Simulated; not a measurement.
# Te4Pt3: H on a Te site, part 3 of 4

What does H on a Te site do to the electrons of Te4Pt3 (R-3m host)? The defect is relaxed in a supercell and its densities are compared with the perfect crystal's.

DFT PBE, scalar-relativistic, plane waves, PAW. The steps go on from the part before.

## Step 4: The neutral defect

input.yaml reads:

```yaml
crystal:
  lattice:
    - [0.0, -6.907419, 1.0e-06]
    - [-11.964, 0.0, 0.0]
    - [0.0, 2.302473, -11.796667]
  atoms:
    - { symbol: H, position: [0.4224000825, 0.6667527744, 0.6184376965], spin: 0.2 }
    - { symbol: Te, position: [0.0598152889, 0.8258800684, 0.6677496892] }
    - { symbol: Te, position: [0.5512416733, 0.3453764202, 0.6546054189] }
    - { symbol: Te, position: [0.0597174314, 0.5078213869, 0.6677861829] }
    - { symbol: Te, position: [0.5512993602, -0.0117461227, 0.65461684] }
    - { symbol: Te, position: [0.0608146898, 0.1668452925, 0.6685942292] }
    - { symbol: Te, position: [0.4297785816, 0.6668271816, 0.3419332383] }
    - { symbol: Te, position: [0.9395367345, 0.8368288376, 0.331669568] }
    - { symbol: Te, position: [0.4534566528, 0.3329048685, 0.3335731957] }
    - { symbol: Te, position: [0.9395406236, 0.4968649732, 0.3316823115] }
    - { symbol: Te, position: [0.4534342844, 0.0007861393, 0.3335315272] }
    - { symbol: Te, position: [0.9711996799, 0.1667597968, 0.3510982994] }
    - { symbol: Te, position: [0.7098830536, 0.6668347876, 0.1146992924] }
    - { symbol: Te, position: [0.2087211218, 0.8361826916, 0.1166172449] }
    - { symbol: Te, position: [0.7069427855, 0.3314133052, 0.1161244008] }
    - { symbol: Te, position: [0.2085827575, 0.4975165995, 0.11654669] }
    - { symbol: Te, position: [0.7070289879, 0.0022862484, 0.1161922977] }
    - { symbol: Te, position: [0.2083416254, 0.1668984273, 0.1176703673] }
    - { symbol: Te, position: [0.2984268966, 0.6668388224, 0.8837971688] }
    - { symbol: Te, position: [0.7964853078, 0.8335722602, 0.8790395294] }
    - { symbol: Te, position: [0.2947177529, 0.333200056, 0.8820058077] }
    - { symbol: Te, position: [0.7963541185, 0.5001254803, 0.8789512676] }
    - { symbol: Te, position: [0.2947534332, 0.0004804304, 0.8820723281] }
    - { symbol: Te, position: [0.79540148, 0.1668078716, 0.8823096345] }
    - { symbol: Pt, position: [0.003782191, 0.666852236, -0.0003750338] }
    - { symbol: Pt, position: [0.5042878638, 0.8343335319, -0.0001168773] }
    - { symbol: Pt, position: [6.97807e-05, 0.3328868968, -0.0014470261] }
    - { symbol: Pt, position: [0.5042375928, 0.4993440383, -0.0001360159] }
    - { symbol: Pt, position: [0.0001495468, 0.0008102281, -0.0013463944] }
    - { symbol: Pt, position: [0.50051338, 0.1668353328, -0.0011063621] }
    - { symbol: Pt, position: [0.8404995203, 0.6668662065, 0.565900612], spin: 0.2 }
    - { symbol: Pt, position: [0.3674182214, 0.8086826651, 0.5707247518], spin: 0.2 }
    - { symbol: Pt, position: [0.8660578571, 0.3371473886, 0.5658450455] }
    - { symbol: Pt, position: [0.3671424715, 0.5248544544, 0.5706229755], spin: 0.2 }
    - { symbol: Pt, position: [0.8660790929, -0.0034780818, 0.5658300201] }
    - { symbol: Pt, position: [0.3634044345, 0.1668136398, 0.566536425] }
    - { symbol: Pt, position: [0.1261318271, 0.6668551778, 0.4391146583] }
    - { symbol: Pt, position: [0.6476063368, 0.8302985864, 0.4401331266] }
    - { symbol: Pt, position: [0.1641804315, 0.3430510322, 0.4482492838] }
    - { symbol: Pt, position: [0.6476123377, 0.5033748111, 0.440173886] }
    - { symbol: Pt, position: [0.1643300608, -0.009463539, 0.4483337956] }
    - { symbol: Pt, position: [0.6564209026, 0.1668266057, 0.4432499324] }
magnetization:
  spin_polarized: true
basis:
  ecutwfc: 420
  fft_grid_basis: typed
kpoints:
  mp_grid: { grid: [2, 1, 1] }
hamiltonian:
  xc: pbe
  pseudopotentials: { kind: paw }
scf:
  occupations: { method: gaussian, width: 0.05 }
output:
  forces: true
  stress: false
  eigenvalues: true
  bader: true
  write_density: true
  volumetric_format: npy
  populations: true
```

Run with:

```console
$ dft run input.yaml --threads 8 --pin off --max-ram 16384MiB --backend cpu --events-out ev --progress --plain --runs-dir out
```

Log:

```text
Warning: RAYON_NUM_THREADS=8 ignored (pool sized by the plan → 8); use --threads N
Engine: dft, x86_64-unknown-linux-gnu
Pseudopotentials: kind: paw
Pseudopotential: H, paw, valence charge 1, recommended cutoff 420 eV (normal), H.paw
Pseudopotential: Te, paw, valence charge 16, recommended cutoff 420 eV (normal), Te.paw
Pseudopotential: Pt, paw, valence charge 18, recommended cutoff 420 eV (normal), Pt.paw
Functional definition: PBE
  parameter kappa = 0.804
  parameter beta = 0.06672455060314922
  exchange = pbe_x(kappa = kappa, mu = beta*pi^2/3)
  correlation = pbe_c(beta = beta)
Crystal: 42 atoms, lattice volume = 974.881 Å³
Basis set: ecut = 420 eV, 19017 PW (Γ), exchange–correlation on 96×160×162 points (8 copies of the dense FFT grid, shifted against one another)
Bands: 417, of which v1, the nominal top of the filled ones, is band 347 counted from 1 (346 counted from 0)
Symmetry: 1 space group operations
Space group: P1 (ITA 1), of the structure as read, at distance tolerance 9.9e-5 Å
Magnetic group: BNS 1.1 (UNI 1), of the structure as read, at distance tolerance 9.9e-5 Å
k-points: 2
Non-local potential: H, projectors of the file, l = 0: 2, l = 1: 1
Non-local potential: Te, projectors of the file, l = 0: 2, l = 1: 2, l = 2: 2, l = 3: 2
Non-local potential: Pt, projectors of the file, l = 0: 3, l = 1: 2, l = 2: 2, l = 3: 1
PAW form: soft (Blöchl's): semilocal exchange-correlation on the pseudo side does not see the compensation charge
PAW one-centre angular grid: H, 110 points (default); XC on 64 Gauss nodes
PAW one-centre angular grid: Te, 590 points (default); XC on 64 Gauss nodes
PAW one-centre angular grid: Pt, 590 points (default); XC on 64 Gauss nodes
Initial density: superposition of atomic densities (chi_scale 0.1, normalization cell)
Starting moments: Σ|m| = 0.8 μB on 4 of 42 sites
Initial wavefunctions: pseudopotential atomic-orbital guess
Functional: x = pbe(κ = 0.804, μ = 0.2195149727645171), c = pbe(β = 0.06672455060314922)
SCF iter   1: F=—  HF=-385987.733019 eV  |F-HF|=—  |Δ(HF+E_count)|=         —  Δρ=2.85e-2 (↑2.85e-2 ↓2.82e-2)  dr2=2.76e1  dr2_m=4.87e-2  M=0.009 μB ∫|m|=0.123 μB  β_m=0.30  ethr=3.10e-3  ⟨swp⟩=6.0  Hψ=6071  notcnv=0  defer=36
Mixer restart at iter 1: flushing history
preconditioner: auto → Resta (q_TF=auto, 2.577 Å⁻¹)  ε∞=7.1  [insulator: Δε(μ)=0.163 eV  Ē_g=8.630 eV  σ=0.050 eV  W_gap=0.98  n_scr=276 (ndim 8)  ℏωp=21.2 eV  f_vac=0.014  D(μ)=1.57/eV (n_scr^D=4)  ε∞_Penn≈7.1]
spin=Collinear: Resta preconditioning applied to the charge; magnetization (m = ρ↑ − ρ↓) channel mixes plain (no charge-response kernel on spin).
SCF iter   2: F=—  HF=-385983.522918 eV  |F-HF|=—  |Δ(HF+E_count)|=    4.21e0  Δρ=1.65e-2 (↑1.65e-2 ↓1.63e-2)  dr2=7.13e0  dr2_m=2.61e-2  M=0.003 μB ∫|m|=0.095 μB  β_m=0.43  ethr=3.10e-3  ⟨swp⟩=2.0  Hψ=2088  notcnv=0  defer=252
SCF iter   3: F=—  HF=-385982.309240 eV  |F-HF|=—  |Δ(HF+E_count)|=    1.21e0  Δρ=6.73e-3 (↑6.73e-3 ↓6.71e-3)  dr2=1.35e0  dr2_m=5.39e-3  M=0.003 μB ∫|m|=0.050 μB  β_m=0.66  ethr=1.03e-3  ⟨swp⟩=2.0  Hψ=2370  notcnv=0  defer=252
SCF iter   4: F=—  HF=-385982.139974 eV  |F-HF|=—  |Δ(HF+E_count)|=   1.69e-1  Δρ=1.36e-3 (↑1.36e-3 ↓1.36e-3)  dr2=1.50e-1  dr2_m=7.79e-5  M=0.001 μB ∫|m|=0.031 μB  β_m=0.63  ethr=1.94e-4  ⟨swp⟩=2.0  Hψ=2097  notcnv=0  defer=252
SCF iter   5: F=—  HF=-385982.134732 eV  |F-HF|=—  |Δ(HF+E_count)|=   5.24e-3  Δρ=5.77e-4 (↑5.77e-4 ↓5.65e-4)  dr2=1.94e-2  dr2_m=2.05e-5  M=0.000 μB ∫|m|=0.010 μB  β_m=0.71  ethr=2.16e-5  ⟨swp⟩=2.0  Hψ=2006  notcnv=0  defer=252
SCF iter   6: F=—  HF=-385982.137793 eV  |F-HF|=—  |Δ(HF+E_count)|=   3.06e-3  Δρ=2.35e-4 (↑2.35e-4 ↓2.33e-4)  dr2=2.40e-3  dr2_m=3.49e-6  M=0.000 μB ∫|m|=0.004 μB  β_m=0.85  ethr=2.80e-6  ⟨swp⟩=2.2  Hψ=2144  notcnv=0  defer=252
SCF iter   7: F=—  HF=-385982.139328 eV  |F-HF|=—  |Δ(HF+E_count)|=   1.54e-3  Δρ=1.12e-4 (↑1.12e-4 ↓1.12e-4)  dr2=1.16e-3  dr2_m=2.57e-7  M=-0.000 μB ∫|m|=0.001 μB  β_m=0.79  ethr=3.46e-7  ⟨swp⟩=2.0  Hψ=2306  notcnv=0  defer=252
SCF iter   8: F=—  HF=-385982.139387 eV  |F-HF|=—  |Δ(HF+E_count)|=   5.89e-5  Δρ=4.50e-5 (↑4.50e-5 ↓4.37e-5)  dr2=1.61e-4  dr2_m=9.60e-8  M=-0.000 μB ∫|m|=0.001 μB  β_m=0.82  ethr=1.67e-7  ⟨swp⟩=2.0  Hψ=2102  notcnv=0  defer=252
SCF iter   9: F=—  HF=-385982.139424 eV  |F-HF|=—  |Δ(HF+E_count)|=   3.71e-5  Δρ=1.47e-5 (↑1.47e-5 ↓1.45e-5)  dr2=2.01e-5  dr2_m=7.31e-9  M=-0.000 μB ∫|m|=0.000 μB  β_m=0.83  ethr=2.33e-8  ⟨swp⟩=2.0  Hψ=2204  notcnv=0  defer=252
SCF iter  10: F=—  HF=-385982.139435 eV  |F-HF|=—  |Δ(HF+E_count)|=   1.10e-5  Δρ=9.25e-6 (↑9.25e-6 ↓9.18e-6)  dr2=8.11e-6  dr2_m=1.83e-9  M=-0.000 μB ∫|m|=0.000 μB  β_m=0.78  ethr=2.90e-9  ⟨swp⟩=2.0  Hψ=2260  notcnv=0  defer=252
SCF iter  11: F=—  HF=-385982.139436 eV  |F-HF|=—  |Δ(HF+E_count)|=   1.01e-6  Δρ=3.79e-6 (↑3.79e-6 ↓3.78e-6)  dr2=1.46e-6  dr2_m=4.35e-10  M=-0.000 μB ∫|m|=0.000 μB  β_m=0.81  ethr=1.17e-9  ⟨swp⟩=2.0  Hψ=2178  notcnv=0  defer=252
SCF iter  12: F=—  HF=-385982.139437 eV  |F-HF|=—  |Δ(HF+E_count)|=   5.46e-7  Δρ=2.03e-6 (↑2.01e-6 ↓2.03e-6)  dr2=4.15e-7  dr2_m=4.65e-11  M=-0.000 μB ∫|m|=0.000 μB  β_m=0.85  ethr=2.10e-10  ⟨swp⟩=2.0  Hψ=2212  notcnv=0  defer=252
SCF iter  13: F=—  HF=-385982.139437 eV  |F-HF|=—  |Δ(HF+E_count)|=   1.89e-7  Δρ=1.25e-6 (↑1.25e-6 ↓1.24e-6)  dr2=1.50e-7  dr2_m=5.25e-12  M=0.000 μB ∫|m|=0.000 μB  β_m=0.76  ethr=5.98e-11  ⟨swp⟩=2.0  Hψ=2237  notcnv=0  defer=252
SCF iter  14: F=-385982.139437 eV  HF=-385982.139437 eV  |F-HF|=4.77e-9  |Δ(HF+E_count)|=   2.21e-8  Δρ=4.53e-7 (↑4.53e-7 ↓4.52e-7)  dr2=2.09e-8  dr2_m=9.24e-12  M=0.000 μB ∫|m|=0.000 μB  ethr=1.44e-11  ⟨swp⟩=11.5  Hψ=7719  notcnv=0
SCF 1 converged in 14 iterations: F = -385982.139437 eV  dr2 = 2.09e-8
WARN: the starting moments were not kept: the SCF closed with an absolute magnetisation of 6.1e-6 μB, where they sum to 0.8 μB in size (4 sites). That is at most 0.1 of that sum. Measured as dr2_m measures the in/out step, that magnetisation stands 1.4e-12 eV from none, at or under the dr2_threshold of 1.0e-7 eV: it is no larger than a step whose dr2_m would equal this threshold. The system may hold no moment; this SCF shows only that its start led to no more than that. To try another start: raise the starting moments (crystal.atoms[].spin, magnetization.per_species, magnetization.initial_magnetization, or on a non-collinear deck that types none of these the spinor_matrix: blocks that start its atoms; where the total moment is fixed, keep their sum and leave initial_magnetization as it is; typed ones take the place of any that the run laid by itself, positive ones on a crystal's lanthanoids without a Hubbard term where scf.initial_density.shell_occupations: [] is typed) or, if the notice of its spin-set hold's release reads "site moments contracting" or "site moments show no strong build", lengthen the hold (scf.mixing.spin_hold: { on: { confirm: 4 } }). Each may lead to a state that holds a moment. A second SCF, from the converged charge density, with the starting moments and any scf.initial_density.shell_occupations laid on it anew, would have followed, and was not run: the deck does not ask for one (magnetization.retry_lost_moments is false, the default). To let it run, set magnetization.retry_lost_moments: true and run the deck again, where that key's refused combinations let it; where memory then withholds it, that run's warning says so.
SCF converged after 14 iterations
Magnetization: 0.0000 μB (346.5000 up, 346.5000 down)
Absolute magnetization: 0.0000 μB (∫|ρ↑−ρ↓|, with the PAW one-centre terms)
Spin contamination: 0.0000 ħ² per cell (⟨S²⟩ above its minimum at these occupations)
Per-site moments (μB) at R_I (Å): [(6.218511292916992e-7, 0.7462756462618579), (9.340101728451055e-9, 1.0679102318741778), (6.0378266935093e-9, 1.0721030360525965), (-3.1932546021850345e-9, 1.0679499455293544), (-9.668371046175083e-9, 1.0720935043875062), (-1.4300224762331488e-8, 1.0795966611337802), (3.1083819144516888e-9, 1.0678983924290666), (-2.2031901932479265e-8, 1.0740061320686922), (1.6487997071728756e-8, 1.0867985511940124), (-3.205342052894883e-8, 1.0740880382899036), (4.828313126500821e-9, 1.0868869758072375), (1.2001770362190008e-7, 1.0817463246287764), (-1.7222265992678044e-8, 1.0999139145898311), (6.3806523076164774e-9, 1.1055140736178062), (-5.977265682813772e-9, 1.1011339731810774), (2.7878761891147884e-9, 1.1055126575630398), (-1.4937767734837448e-8, 1.1012784813376562), (-2.020125979378233e-8, 1.1079951919041662), (-3.2742983687341495e-9, 1.10422623633751), (-1.0640510141123475e-8, 1.112559955043329), (-1.818021905276769e-8, 1.106158827654165), (-9.554942594582804e-9, 1.1125971204935339), (-1.7766208176298935e-8, 1.1059398964038636), (-3.5380792335666956e-9, 1.1023843135617122), (4.9646506049206304e-8, 1.0999139145898311), (1.0858583693190721e-7, 1.1057901958980745), (8.334819976634278e-8, 1.1023843135617122), (1.0411802356744431e-7, 1.1058616838782263), (9.204806664643119e-8, 1.1023936377770984), (1.289810314971845e-7, 1.1011339731810774), (2.432643056325262e-8, 1.0679102318741778), (-2.3360849907026672e-7, 0.7462756462618579), (-3.3229933446019686e-8, 1.0729280943643882), (-2.2551285943453109e-7, 0.7463867837124477), (-3.410675605376698e-8, 1.0729151969251758), (5.028661782026674e-9, 1.078953311770494), (1.483896833847364e-8, 1.0678983924290666), (9.845059476304224e-9, 1.0740061320686922), (-3.140568271313487e-8, 1.0854458579654156), (-9.531293359647792e-10, 1.0740880382899036), (-3.361004568744521e-8, 1.0854947928534373), (8.910182692711458e-8, 1.0817463246287764)]
Free energy (F): -385982.139437 eV
Harris-Foulkes:  -385982.139437 eV  (|F-HF|=4.77e-9)
Internal energy: -385982.133761 eV  (E = F + TS)
E sigma→0 (E₀):  -385982.136599 eV
Entropy (-TS):   -0.005676 eV (-0.135 meV/atom)
Fermi energy:    13.896499 eV
--- Per-component energies (eV) ---
  E_band       = -9723.512311
  E_kinetic    = 15682.718205
  E_local      = -69598.383577  (includes V_loc(G=0)·N_el)
  E_nonlocal   = -3544.385915
  E_hartree    = 34786.152033
  E_xc         = -7596.527972
  E_vxc        = -7881.076795  (∫ρ·V_xc dr)
  E_paw        = -277418.649536  (= ΣΔE_a)
  E_vpaw       = -13954.692683  (= ΣTr[D̂ρ^β])
  E_aug_tail   = -0.001716  (compensation charges beyond the density's cutoff)
  E_ewald      = -78293.055283
  E_smearing   = -0.005676  (= −TS)
  E_closure    = 0.000000  (closes the sum)
  Σ components = -385982.139437   (vs F -385982.139437, Δ=0.00e0)
--- Forces (eV/Å), atoms counted from 1 ---
  atom   1  H      0.00049872     0.00648944     0.00230478
  atom   2  Te    -0.00022579     0.00043210    -0.00081155
  atom   3  Te     0.00492407    -0.00259890    -0.00401460
  atom   4  Te     0.00131567     0.00118427     0.00072031
  atom   5  Te    -0.00582996    -0.00190552    -0.00317312
  atom   6  Te     0.00078489    -0.00241789     0.00404560
  atom   7  Te    -0.00010829     0.00268071    -0.00224751
  atom   8  Te     0.00100110     0.00348104    -0.00048835
  atom   9  Te    -0.00197628     0.00167693    -0.00228653
  atom  10  Te    -0.00060516     0.00428442    -0.00150283
  atom  11  Te     0.00289426     0.00121356    -0.00326920
  atom  12  Te    -0.00073930     0.00353716     0.00106264
  atom  13  Te     0.00046195    -0.00156719     0.00411454
  atom  14  Te     0.00264816    -0.00381975    -0.00080064
  atom  15  Te    -0.00025363    -0.00059584    -0.00344034
  atom  16  Te    -0.00038787    -0.00578861    -0.00276197
  atom  17  Te    -0.00042410     0.00272138    -0.00185283
  atom  18  Te     0.00144792     0.00648309    -0.00041132
  atom  19  Te    -0.00068282     0.00447775    -0.00157190
  atom  20  Te    -0.00401121    -0.00052049    -0.00105917
  atom  21  Te     0.00239439    -0.00346197    -0.00197920
  atom  22  Te     0.00121543    -0.00224214    -0.00350771
  atom  23  Te    -0.00081926    -0.00280823     0.00070021
  atom  24  Te    -0.00063457    -0.00224517     0.00569235
  atom  25  Pt     0.00121515     0.00083046     0.00156601
  atom  26  Pt    -0.00118555     0.00127808    -0.00173179
  atom  27  Pt    -0.00144225    -0.00052793    -0.00089957
  atom  28  Pt     0.00004234     0.00196928    -0.00046087
  atom  29  Pt     0.00086107    -0.00188717     0.00132237
  atom  30  Pt    -0.00099470    -0.00232866     0.00378291
  atom  31  Pt     0.00063806     0.00252714    -0.00149644
  atom  32  Pt     0.00638181    -0.00577352    -0.00388034
  atom  33  Pt    -0.00204111     0.00438691     0.00481517
  atom  34  Pt    -0.00850137    -0.00967012    -0.00592762
  atom  35  Pt     0.00207542     0.00317810     0.00380016
  atom  36  Pt    -0.00008181     0.00406177     0.00134067
  atom  37  Pt     0.00024300    -0.00235147     0.01087134
  atom  38  Pt    -0.00071142    -0.00088016    -0.00064821
  atom  39  Pt     0.00444530    -0.00190005     0.00116791
  atom  40  Pt     0.00034028    -0.00074903     0.00046256
  atom  41  Pt    -0.00354343    -0.00068795     0.00248633
  atom  42  Pt    -0.00063042    -0.00016333    -0.00003359
  max |Σ_I F_I| component: 2.46e-6 eV/Å
--- Band table (eV) ---
[... 4 lines left out ...]
--- Löwdin populations: 42 sites ---
  site symbol       q [e]    m [muB]
     0      H      1.1932     0.0000
     1     Te     15.9126     0.0000
     2     Te     15.8780     0.0000
     3     Te     15.9127    -0.0000
     4     Te     15.8779    -0.0000
     5     Te     15.8922    -0.0000
     6     Te     15.8645     0.0000
     7     Te     15.8962    -0.0000
     8     Te     15.9463     0.0000
     9     Te     15.8959    -0.0000
    10     Te     15.9465     0.0000
    11     Te     15.8908     0.0000
    12     Te     15.9724    -0.0000
    13     Te     15.9709     0.0000
    14     Te     15.9631    -0.0000
    15     Te     15.9711     0.0000
    16     Te     15.9630    -0.0000
    17     Te     15.9763    -0.0000
    18     Te     15.9550    -0.0000
    19     Te     15.9728    -0.0000
    20     Te     15.9642    -0.0000
    21     Te     15.9730    -0.0000
    22     Te     15.9643    -0.0000
    23     Te     15.9797     0.0000
    24     Pt     17.7743     0.0000
    25     Pt     17.7821     0.0000
    26     Pt     17.7695     0.0000
    27     Pt     17.7821     0.0000
    28     Pt     17.7695     0.0000
    29     Pt     17.7792     0.0000
    30     Pt     17.9683     0.0000
    31     Pt     17.9016    -0.0000
    32     Pt     17.8970    -0.0000
    33     Pt     17.9015    -0.0000
    34     Pt     17.8969    -0.0000
    35     Pt     17.9015     0.0000
    36     Pt     17.8225    -0.0000
    37     Pt     17.8918     0.0000
    38     Pt     17.8843    -0.0000
    39     Pt     17.8918    -0.0000
    40     Pt     17.8842    -0.0000
    41     Pt     17.8879     0.0000
  spilling = 0.005601 (of n_electrons = 693.000000)
--- Bader charges: 42 sites ---
  site symbol  charge [e]  shift [e]    m [muB]
     0      H     -0.0868     0.0009     0.0000
     1     Te      0.3639     0.0014     0.0000
     2     Te      0.4022     0.0013     0.0000
     3     Te      0.3638     0.0014     0.0000
     4     Te      0.4022     0.0013     0.0000
     5     Te      0.3792     0.0011     0.0000
     6     Te      0.4308     0.0013     0.0000
     7     Te      0.3758     0.0011     0.0000
     8     Te      0.3148     0.0009     0.0000
     9     Te      0.3761     0.0011     0.0000
    10     Te      0.3145     0.0009     0.0000
    11     Te      0.3908     0.0008     0.0000
    12     Te      0.2492     0.0005     0.0000
    13     Te      0.2481     0.0004     0.0000
    14     Te      0.2517     0.0005     0.0000
    15     Te      0.2481     0.0004     0.0000
    16     Te      0.2517     0.0005     0.0000
    17     Te      0.2504     0.0003     0.0000
    18     Te      0.2703     0.0004     0.0000
    19     Te      0.2561     0.0003     0.0000
    20     Te      0.2511     0.0004     0.0000
    21     Te      0.2558     0.0003     0.0000
    22     Te      0.2511     0.0004     0.0000
    23     Te      0.2551     0.0005     0.0000
    24     Pt     -0.4680     0.0007     0.0000
    25     Pt     -0.4847     0.0007     0.0000
    26     Pt     -0.4781     0.0008     0.0000
    27     Pt     -0.4847     0.0007     0.0000
    28     Pt     -0.4781     0.0008     0.0000
    29     Pt     -0.4923     0.0009     0.0000
    30     Pt     -0.2877     0.0012     0.0000
    31     Pt     -0.2888     0.0004     0.0000
    32     Pt     -0.3875     0.0013     0.0000
    33     Pt     -0.2887     0.0004     0.0000
    34     Pt     -0.3875     0.0013     0.0000
    35     Pt     -0.3860     0.0011     0.0000
    36     Pt     -0.3067     0.0013     0.0000
    37     Pt     -0.3836     0.0011     0.0000
    38     Pt     -0.3553     0.0008     0.0000
    39     Pt     -0.3836     0.0011     0.0000
    40     Pt     -0.3552     0.0008     0.0000
    41     Pt     -0.3695     0.0010     0.0000
  estimated error of the sums over rays = 4.9e-4 e
```

Wall time 2.8 min (8 threads of Intel Xeon Platinum 8175M at 2.50GHz (Skylake/Cascade Lake), shared host); peak memory 5.7 GiB.

Density of the defect cell less that of the perfect one in a lattice plane of the grid's cell (edges 6.91 and 12.02 Å, at 0.667 of the third edge), which holds H and Te and Pt.

Ten even steps from '0' (-11.59 e/Å³) to '9' (3.45 e/Å³):
```
77777777777777
77777877777777
77777877777777
77777777777777
77777777777777
77777774057777
77777772057777
77777787777887
77777777778876
78777777777777
89767777777777
88767788777777
77777996777777
77777745777777
77777777777777
77777777777777
77777777777777
77777777777877
77777777777777
78777777777777
```
Columns run along the first of these edges and rows up along the second, over one cell in 14 and 20 even steps from the bottom left corner. Atoms in the plane (fractional): H at (0.42, 0.62), Te at (0.43, 0.34), Te at (0.71, 0.11), Te at (0.30, 0.88), Pt at (0.00, 1.00), Pt at (0.84, 0.57), Pt at (0.13, 0.44).

(Part 3 of 4 ends here.)
